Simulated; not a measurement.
# CdFH6NSi2: one molecule under many settings

How do the results and run time of CdFH6NSi2 respond when the settings are drawn wide?

Method: the settings change from run to run; program: unnamed code, Gaussian basis.

### Step 1. The molecule

An earlier PBE0-D4 in a triple-zeta def2 set relaxation fixed the geometry. Cd takes a core potential in def2 sets; no spin-orbit term is included.

SMILES `[F][Cd][N]([SiH3])[SiH3]`, 11 atoms, charge 0, spin multiplicity 1.

Atoms are counted from 1 here; the program's logs count them from 0.

Bond lengths: F1–Cd2 1.929 Å, Cd2–N3 2.002 Å, N3–Si4 1.723 Å, N3–Si5 1.723 Å, Si4–H6 1.492 Å, Si4–H7 1.490 Å, Si4–H8 1.491 Å, Si5–H9 1.492 Å, Si5–H10 1.490 Å, Si5–H11 1.491 Å. Angles: F1–Cd2–N3 179.5°, Cd2–N3–Si4 118.0°, Cd2–N3–Si5 118.0°, Si4–N3–Si5 124.0°, N3–Si4–H6 108.6°, N3–Si4–H7 111.2°, N3–Si4–H8 112.7°, H6–Si4–H7 108.9°, H6–Si4–H8 107.8°, H7–Si4–H8 107.6°, N3–Si5–H9 108.6°, N3–Si5–H10 111.2°, N3–Si5–H11 112.7°, H9–Si5–H10 108.9°, H9–Si5–H11 107.8°, H10–Si5–H11 107.6°.

Geometry (Å):

```xyz
11

F    -0.1453   -1.8751    3.6557
Cd   -0.0738   -0.9940    1.9417
N     0.0026   -0.0629    0.1713
Si   -1.4799    0.4718   -0.5259
Si    1.5381    0.0914   -0.5957
H    -2.5601    0.3428    0.4945
H    -1.3897    1.8953   -0.9552
H    -1.8784   -0.3334   -1.7153
H     2.5978   -0.3072    0.3753
H     1.7842    1.4951   -1.0288
H     1.6699   -0.7808   -1.7972
```

### Step 2. BLYP/def2-SVP

This run has D3(BJ) dispersion, the search for lower states set to light.

The input, in.yaml:

```yaml
crystal:
  periodic: [false, false, false]
  atoms:
    - {symbol: F, position_ang: [-0.145270, -1.875095, 3.655740]}
    - {symbol: Cd, position_ang: [-0.073838, -0.994039, 1.941746]}
    - {symbol: N, position_ang: [0.002604, -0.062868, 0.171302]}
    - {symbol: Si, position_ang: [-1.479900, 0.471828, -0.525865]}
    - {symbol: Si, position_ang: [1.538094, 0.091365, -0.595667]}
    - {symbol: H, position_ang: [-2.560102, 0.342820, 0.494497]}
    - {symbol: H, position_ang: [-1.389681, 1.895296, -0.955157]}
    - {symbol: H, position_ang: [-1.878394, -0.333389, -1.715271]}
    - {symbol: H, position_ang: [2.597834, -0.307205, 0.375265]}
    - {symbol: H, position_ang: [1.784242, 1.495123, -1.028756]}
    - {symbol: H, position_ang: [1.669908, -0.780834, -1.797233]}
basis:
  gaussian: {orbitals: def2-SVP}
hamiltonian: {xc: {name: BLYP}, dispersion: d3bj}
scf: {lower_state_search: light}
output: {forces: true}
```

On the command line:

```bash
$ dft run in.yaml --threads 4 --pin off --events-out ev --progress --plain --max-ram 11315MiB
```

What it wrote, cut to the lines that bear on the results:

```text
Functional definition: BLYP
  name "BLYP"
  cite "Becke, Phys. Rev. A 38, 3098 (1988) doi:10.1103/PhysRevA.38.3098"
  cite "Lee, Yang & Parr, Phys. Rev. B 37, 785 (1988) doi:10.1103/PhysRevB.37.785"
[...]
1368 factors; their error is unknown
[...]
mean field -24614.20049426 eV, -904.5551840596 hartree, gradient 2.9e-5 eV, S^2 0.000000; 0 other end points of the search recorded, 0 dependent functions left out
[...]
reference -24614.20092164 eV, -904.5551997656 hartree; 35, 35 occupied and 90, 90 virtual orbitals, 1368 factors
Total energy: -24614.86324482 eV, -904.5795396937 hartree
Atom 0 at    -0.145270    -1.875095     3.655740 Å, force    -0.012539    -0.156076     0.308542 eV/Å
Atom 1 at    -0.073838    -0.994039     1.941746 Å, force    -0.009448    -0.109212     0.187075 eV/Å
Atom 2 at     0.002604    -0.062868     0.171302 Å, force    -0.006397    -0.119830     0.376241 eV/Å
Atom 3 at    -1.479900     0.471828    -0.525865 Å, force    -0.671669     0.201604    -0.259127 eV/Å
Atom 4 at     1.538094     0.091365    -0.595667 Å, force     0.688129     0.030198    -0.290665 eV/Å
Atom 5 at    -2.560102     0.342820     0.494497 Å, force    -0.175517    -0.011222     0.145530 eV/Å
Atom 6 at    -1.389681     1.895296    -0.955157 Å, force     0.012979     0.249858    -0.081395 eV/Å
Atom 7 at    -1.878394    -0.333389    -1.715271 Å, force    -0.080238    -0.130620    -0.219448 eV/Å
Atom 8 at     2.597834    -0.307205     0.375265 Å, force     0.173694    -0.055236     0.137444 eV/Å
Atom 9 at     1.784242     1.495123    -1.028756 Å, force     0.045711     0.245744    -0.082161 eV/Å
Atom 10 at     1.669908    -0.780834    -1.797233 Å, force     0.035296    -0.145208    -0.222036 eV/Å
Dipole moment:     0.008955     0.106202    -0.191914 e Å
```

Wall time 0.55 s (4 threads of AMD EPYC 9R45, shared host).

Largest force 0.748 eV/Å, dipole 1.05 D.

### Step 3. r2SCAN/x2c-TZVPPall

This run has atoms shaken by 0.15 Å, finite nuclei.

The input, in.yaml:

```yaml
crystal:
  periodic: [false, false, false]
  atoms:
    - {symbol: F, position_ang: [-0.007402, -1.891710, 3.598422]}
    - {symbol: Cd, position_ang: [-0.073269, -1.199339, 2.056161]}
    - {symbol: N, position_ang: [-0.073564, 0.020354, 0.173709]}
    - {symbol: Si, position_ang: [-1.453432, 0.293690, -0.519274]}
    - {symbol: Si, position_ang: [1.419600, -0.063299, -0.573252]}
    - {symbol: H, position_ang: [-2.526096, 0.502966, 0.222102]}
    - {symbol: H, position_ang: [-1.226203, 1.987203, -1.436099]}
    - {symbol: H, position_ang: [-1.885215, -0.220452, -1.610152]}
    - {symbol: H, position_ang: [2.641539, -0.329341, 0.456706]}
    - {symbol: H, position_ang: [1.929436, 1.602092, -1.192536]}
    - {symbol: H, position_ang: [1.726315, -0.662793, -1.729766]}
basis:
  gaussian: {orbitals: x2c-TZVPPall, nuclear_model: gaussian}
hamiltonian: {xc: {name: r2SCAN}}
```

Launched as before.

What it wrote:

```text
Functional definition: r2SCAN
  name "r2SCAN"
  cite "Furness, Kaplan, Ning, Perdew & Sun, J. Phys. Chem. Lett. 11, 8208 (2020) doi:10.1021/acs.jpclett.0c02405"
  cite "Furness, Kaplan, Ning, Perdew & Sun, J. Phys. Chem. Lett. 11, 9248 (2020) doi:10.1021/acs.jpclett.0c03077"
  parent r2scan
  parameter k0 = 0.174
  parameter k1 = 0.065
  parameter a1 = 4.9479
  exchange = r2scan_x(k0 = k0, k1 = k1, a1 = a1)
  correlation = r2scan_c
1872 factors; their error is unknown
mean field evaluation 1: about -172296.7208 eV, gradient 8.7e1 eV
mean field evaluation 2: about -172214.2267 eV, gradient 1.9e2 eV
mean field evaluation 4: about -172309.4564 eV, gradient 2.9e1 eV
mean field evaluation 8: about -172310.9344 eV, gradient 1.6e-1 eV
mean field evaluation 16: about -172310.9000 eV, gradient 3.2e-4 eV
mean field -172310.89999926 eV, -6332.3087784500 hartree, gradient 4.6e-5 eV, S^2 0.000000; 0 other end points of the search recorded, 0 dependent functions left out
reference -172310.90001632 eV, -6332.3087790769 hartree; 49, 49 occupied and 260, 260 virtual orbitals, 1872 factors
Total energy: -172310.90001632 eV, -6332.3087790769 hartree
Relativity: scalar
```

Run time: 2.5 s. Hardware: 4 threads of AMD EPYC 9R45, shared host; peak memory 0.6 GiB.

### Step 4. r2SCAN/def2-mTZVPP

Set apart from the defaults: charge +1, multiplicity 2, the search for lower states set to off.

The input, in.yaml:

```yaml
crystal:
  periodic: [false, false, false]
  atoms:
    - {symbol: F, position_ang: [-0.145270, -1.875095, 3.655740]}
    - {symbol: Cd, position_ang: [-0.073838, -0.994039, 1.941746]}
    - {symbol: N, position_ang: [0.002604, -0.062868, 0.171302]}
    - {symbol: Si, position_ang: [-1.479900, 0.471828, -0.525865]}
    - {symbol: Si, position_ang: [1.538094, 0.091365, -0.595667]}
    - {symbol: H, position_ang: [-2.560102, 0.342820, 0.494497]}
    - {symbol: H, position_ang: [-1.389681, 1.895296, -0.955157]}
    - {symbol: H, position_ang: [-1.878394, -0.333389, -1.715271]}
    - {symbol: H, position_ang: [2.597834, -0.307205, 0.375265]}
    - {symbol: H, position_ang: [1.784242, 1.495123, -1.028756]}
    - {symbol: H, position_ang: [1.669908, -0.780834, -1.797233]}
basis:
  gaussian: {orbitals: def2-mTZVPP}
total_charge: 1
magnetization: {spin_polarized: true, initial_magnetization: 1}
hamiltonian: {xc: {name: r2SCAN}}
scf: {lower_state_search: off}
output: {forces: true}
```

Launched as before.

What it wrote, cut to the lines that bear on the results:

```text
Functional definition: r2SCAN
  name "r2SCAN"
  cite "Furness, Kaplan, Ning, Perdew & Sun, J. Phys. Chem. Lett. 11, 8208 (2020) doi:10.1021/acs.jpclett.0c02405"
  cite "Furness, Kaplan, Ning, Perdew & Sun, J. Phys. Chem. Lett. 11, 9248 (2020) doi:10.1021/acs.jpclett.0c03077"
  parent r2scan
[...]
1511 factors; their error is unknown
[...]
mean field -24617.46921477 eV, -904.6753073227 hartree, gradient 8.4e-6 eV, S^2 0.759516; 0 other end points of the search recorded, 0 dependent functions left out
[...]
reference -24617.46923550 eV, -904.6753080845 hartree; 35, 34 occupied and 130, 131 virtual orbitals, 1511 factors
Total energy: -24617.46923550 eV, -904.6753080845 hartree
Atom 0 at    -0.145270    -1.875095     3.655740 Å, force     0.020363     0.258807    -0.530406 eV/Å
Atom 1 at    -0.073838    -0.994039     1.941746 Å, force    -0.062540    -0.796556     1.638527 eV/Å
Atom 2 at     0.002604    -0.062868     0.171302 Å, force    -0.026314    -0.124913    -0.458910 eV/Å
Atom 3 at    -1.479900     0.471828    -0.525865 Å, force    -2.217232     0.860182    -0.231699 eV/Å
Atom 4 at     1.538094     0.091365    -0.595667 Å, force     2.348299     0.284930    -0.337385 eV/Å
Atom 5 at    -2.560102     0.342820     0.494497 Å, force     0.272246    -0.088897    -0.033068 eV/Å
Atom 6 at    -1.389681     1.895296    -0.955157 Å, force     0.312313    -0.081338     0.000710 eV/Å
Atom 7 at    -1.878394    -0.333389    -1.715271 Å, force     0.363274    -0.194322    -0.030382 eV/Å
Atom 8 at     2.597834    -0.307205     0.375265 Å, force    -0.286994    -0.018476    -0.020145 eV/Å
Atom 9 at     1.784242     1.495123    -1.028756 Å, force    -0.322327    -0.001381     0.015384 eV/Å
Atom 10 at     1.669908    -0.780834    -1.797233 Å, force    -0.401088    -0.098038    -0.012625 eV/Å
Dipole moment:     0.046720     0.610083    -1.305863 e Å
Checks for a lower state left out: stability, starts, cluster_reference, orbital_swaps, neighbouring_geometries, increment
```

Run time: 1.5 s. Hardware: 4 threads of AMD EPYC 9R45, shared host.

Largest force 2.390 eV/Å, ⟨S²⟩ 0.760.

### Step 5. PBEsol/def2-mTZVPP

This run has coordinates scaled by 0.96, D3(BJ) with three-body dispersion.

The input, in.yaml:

```yaml
crystal:
  periodic: [false, false, false]
  atoms:
    - {symbol: F, position_ang: [-0.139459, -1.800091, 3.509510]}
    - {symbol: Cd, position_ang: [-0.070884, -0.954278, 1.864076]}
    - {symbol: N, position_ang: [0.002500, -0.060353, 0.164450]}
    - {symbol: Si, position_ang: [-1.420704, 0.452955, -0.504830]}
    - {symbol: Si, position_ang: [1.476570, 0.087710, -0.571841]}
    - {symbol: H, position_ang: [-2.457698, 0.329107, 0.474717]}
    - {symbol: H, position_ang: [-1.334093, 1.819484, -0.916951]}
    - {symbol: H, position_ang: [-1.803258, -0.320054, -1.646660]}
    - {symbol: H, position_ang: [2.493921, -0.294917, 0.360254]}
    - {symbol: H, position_ang: [1.712872, 1.435318, -0.987606]}
    - {symbol: H, position_ang: [1.603112, -0.749601, -1.725343]}
basis:
  gaussian: {orbitals: def2-mTZVPP}
hamiltonian: {xc: {name: PBEsol}, dispersion: d3bjatm}
```

Launched as before.

What it wrote:

```text
Functional definition: PBEsol
  name "PBEsol"
  cite "Perdew et al., Phys. Rev. Lett. 100, 136406 (2008) doi:10.1103/PhysRevLett.100.136406"
  cite "Perdew, Burke & Ernzerhof, Phys. Rev. Lett. 77, 3865 (1996) doi:10.1103/PhysRevLett.77.3865"
  parent pbesol
  exchange = pbesol_x
  correlation = pbesol_c
1511 factors; their error is unknown
mean field evaluation 1: about -24549.2454 eV, gradient 9.5e1 eV
mean field evaluation 2: about -24445.9849 eV, gradient 2.1e2 eV
mean field evaluation 4: about -24564.2795 eV, gradient 2.9e1 eV
mean field evaluation 8: about -24565.9461 eV, gradient 1.4e-1 eV
mean field evaluation 16: about -24565.9246 eV, gradient 1.7e-4 eV
mean field -24565.92464856 eV, -902.7810794526 hartree, gradient 4.2e-5 eV, S^2 0.000000; 0 other end points of the search recorded, 0 dependent functions left out
reference -24565.92470392 eV, -902.7810814872 hartree; 35, 35 occupied and 130, 130 virtual orbitals, 1511 factors
Total energy: -24566.06410021 eV, -902.7862042066 hartree
```

It took 0.65 s on 4 threads of AMD EPYC 9R45, shared host.

(Part 1 of 2 ends here.)
